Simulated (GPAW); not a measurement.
The system is BiTe.

```
Bi Te
1.0
     0.00000    3.23500    3.23500
     3.23500    0.00000    3.23500
     3.23500    3.23500    0.00000
Bi Te
1 1
Direct
  0.00000 0.00000 0.00000
  0.50000 0.50000 0.50000
```

| Item | Value |
| --- | --- |
| Program | GPAW 26.7.0 |
| Task | relaxation of cell and atoms |
| Functional | PBEsol |
| Dispersion | D3(BJ)+ATM |
| Potentials or basis | PAW data sets generated in the run's folder for this functional |
| Cutoff | 600 eV |
| Basis | pw |
| k mesh | 7 × 7 × 7 |
| Occupations | fermi-dirac, width 0.05 eV |
| Spin | no spin polarisation |

At the start: pressure -3.7 GPa; volume 33.86 Å³/atom.

Task: Where does the relaxation end?

Result: Over 4 steps the energy falls by 29.2 meV/atom and the volume is 31.46 Å³/atom (-7.1 %); space group Fm-3m (No. 225, to 0.05 Å).

The path:
```tsv
step	energy change (eV)	largest force (eV/Å)	pressure (GPa)	volume (Å³)
1	0.0000	0.0000	-3.67	67.71
2	-0.0228	0.0000	-2.95	66.59
3	-0.0581	0.0000	0.33	62.54
4	-0.0584	0.0000	-0.02	62.91
```

Final structure:
```yaml
crystal:
  lattice:
    - [0.00000, 3.15675, 3.15675]
    - [3.15675, 0.00000, 3.15675]
    - [3.15675, 3.15675, 0.00000]
  atoms:
    - { symbol: Bi, position: [0.00000, 0.00000, 0.00000] }
    - { symbol: Te, position: [0.50000, 0.50000, 0.50000] }
```

Caveat: the real-space grid changes only in steps as the cell moves; pairwise dispersion overbinds metals, which lowers pressure and volume.

Cost: the GPAW run behind this (2 atoms in its input) needed 99 s of wall time on one thread of Intel Xeon Platinum 8259CL (Skylake/Cascade Lake). The host was shared with other jobs.
